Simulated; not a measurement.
**Molecular dynamics of Ca8BH3F16**

The input (input.yaml):

```yaml
crystal:
  lattice:
    - [5.516052, 0.0, 0.0]
    - [0.0, 5.516052, 0.0]
    - [0.0, 0.0, 22.653091]
  atoms:
    - { symbol: Ca, position: [0.0, 0.0, 0.0441441] }
    - { symbol: F, position: [0.25, 0.25, 0.2267699] }
    - { symbol: F, position: [0.25, 0.75, 0.2267699] }
    - { symbol: Ca, position: [0.0, 0.5, 0.1658946] }
    - { symbol: F, position: [0.25, 0.75, 0.1050194] }
    - { symbol: F, position: [0.25, 0.25, 0.1050194] }
    - { symbol: Ca, position: [0.5, 0.0, 0.1658946] }
    - { symbol: F, position: [0.75, 0.25, 0.1050194] }
    - { symbol: F, position: [0.75, 0.75, 0.1050194] }
    - { symbol: Ca, position: [0.5, 0.5, 0.0441441] }
    - { symbol: F, position: [0.75, 0.75, 0.2267699] }
    - { symbol: F, position: [0.75, 0.25, 0.2267699] }
    - { symbol: Ca, position: [0.0, 0.0, 0.2876452] }
    - { symbol: F, position: [0.25, 0.25, 0.470271] }
    - { symbol: F, position: [0.25, 0.75, 0.470271] }
    - { symbol: Ca, position: [0.0, 0.5, 0.4093957] }
    - { symbol: F, position: [0.25, 0.75, 0.3485204] }
    - { symbol: F, position: [0.25, 0.25, 0.3485204] }
    - { symbol: Ca, position: [0.5, 0.0, 0.4093957] }
    - { symbol: F, position: [0.75, 0.25, 0.3485204] }
    - { symbol: F, position: [0.75, 0.75, 0.3485204] }
    - { symbol: Ca, position: [0.5, 0.5, 0.2876452] }
    - { symbol: F, position: [0.75, 0.75, 0.470271] }
    - { symbol: F, position: [0.75, 0.25, 0.470271] }
    - { symbol: B, position: [0.280356, 0.7444898, 0.6195234] }
    - { symbol: H, position: [0.1260753, 0.5936965, 0.6274031] }
    - { symbol: H, position: [0.4880834, 0.6862795, 0.6274031] }
    - { symbol: H, position: [0.2269093, 0.9534936, 0.6274031] }
basis:
  ecutwfc: 420.0
kpoints:
  mp_grid: { grid: [2, 2, 1] }
hamiltonian:
  xc: pbe
  dispersion: d3bj
  pseudopotentials: { kind: paw, paw: { folder: soft_1 } }
scf:
  occupations: { method: fermi_dirac, width: 0.05 }
  lower_state_search: "off"
md:
  timestep: 0.5
  n_steps: 300
  ensemble: nve
  initial_velocities: zero
  seed: 760036
  initial_site_velocities:
    - { site: 24, velocity: [0.075917, 0.0, -0.090474] }
    - { site: 25, velocity: [0.075917, 0.0, -0.090474] }
    - { site: 26, velocity: [0.075917, 0.0, -0.090474] }
    - { site: 27, velocity: [0.075917, 0.0, -0.090474] }
  constraints: [{ sites: [0, 4, 5, 7, 8, 9] }]
```

Run as:

```bash
$ dft run input.yaml --threads 2 --pin off --max-ram 5120MiB --backend cpu --events-out ev --progress --plain --runs-dir out
```

It starts from an unrelaxed structure (largest force component 1.67 eV/Å).

Output, in part (step lines):

```
md step     0: t =     0.00 fs  T =  3516.5 K  F+E_penalty+E_count = -27709.64872434 eV  E_kin = 9.999944 eV  conserved = -27699.64878081 eV  (33 SCF iters)
[... lines left out ...]
```

The steps, from the saved trajectory:

| time (fs) | T (K) | potential energy less start (eV) | conserved less start (meV/atom) |
| --- | --- | --- | --- |
| 0 | 3517 | 0.000 | 0.00 |
| 5 | 3606 | -0.256 | -0.01 |
| 10 | 3724 | -0.591 | -0.01 |
| 15 | 3880 | -1.035 | 0.01 |
| 20 | 4190 | -1.915 | -0.02 |
| 25 | 4225 | -2.028 | -0.43 |
| 30 | 2921 | 1.692 | -0.03 |
| 35 | 4152 | -1.814 | -0.27 |
| 40 | 3137 | 1.079 | 0.01 |
| 45 | 2915 | 1.704 | -0.20 |
| 50 | 2553 | 2.741 | 0.05 |
| 55 | 2927 | 1.682 | 0.16 |
| 60 | 3179 | 0.961 | 0.01 |
| 65 | 3234 | 0.792 | -0.43 |
| 70 | 3605 | -0.264 | -0.43 |
| 75 | 3447 | 0.192 | -0.15 |
| 80 | 3145 | 1.050 | -0.27 |
| 85 | 2951 | 1.608 | -0.01 |
| 90 | 3463 | 0.155 | 0.11 |
| 95 | 3925 | -1.164 | -0.05 |
| 100 | 3667 | -0.436 | -0.24 |
| 105 | 3978 | -1.321 | -0.28 |
| 110 | 4154 | -1.819 | -0.21 |
| 115 | 3872 | -1.018 | -0.30 |
| 120 | 3457 | 0.166 | -0.12 |
| 125 | 3169 | 0.987 | -0.03 |
| 130 | 3024 | 1.399 | -0.08 |
| 135 | 2742 | 2.198 | -0.10 |
| 140 | 2644 | 2.481 | 0.02 |
| 145 | 3085 | 1.214 | -0.44 |
| 150 | 2850 | 1.887 | -0.36 |

All steps were run. The conserved energy stayed within 0.77 meV per atom of its start (net change -0.36 meV per atom), so the integration is sound. A run of 0.15 ps of so small a system gives no equilibrium averages. Limits of this set-up: coarse k mesh, slab without dipole correction.

Mean squared displacements from the first frame to the last: Ca 0.07 Å², F 0.97 Å², B 7.29 Å², H 177.79 Å².

Last frame:

```xyz
28
Lattice="5.5161 0.0000 0.0000 0.0000 5.5161 0.0000 0.0000 0.0000 22.6531" Properties=species:S:1:pos:R:3
Ca 0.000 0.000 1.000
F 1.157 1.123 4.421
F 1.290 4.005 4.976
Ca -0.012 2.641 3.483
F 1.379 4.137 2.379
F 1.379 1.379 2.379
Ca 2.755 -0.005 3.539
F 4.137 1.379 2.379
F 4.137 4.137 2.379
Ca 2.758 2.758 1.000
F 4.205 4.107 5.141
F 4.024 1.285 4.858
Ca 0.162 -0.005 6.595
F 2.030 2.055 11.199
F 3.364 4.175 11.630
Ca 0.191 2.671 9.174
F 1.694 3.918 8.345
F 1.749 1.103 7.394
Ca 3.071 -0.097 9.283
F 4.222 2.311 7.805
F 3.918 4.668 7.159
Ca 2.951 2.891 6.116
F 5.708 5.442 9.266
F 4.328 1.470 10.817
B 2.359 2.258 12.240
H 14.433 -3.720 20.696
H 15.165 -3.205 20.558
H 2.210 2.550 13.358
```

Time of the run: 50 min on 2 threads of Arm Neoverse V2, with other jobs on the host, peak memory 1.5 GiB.
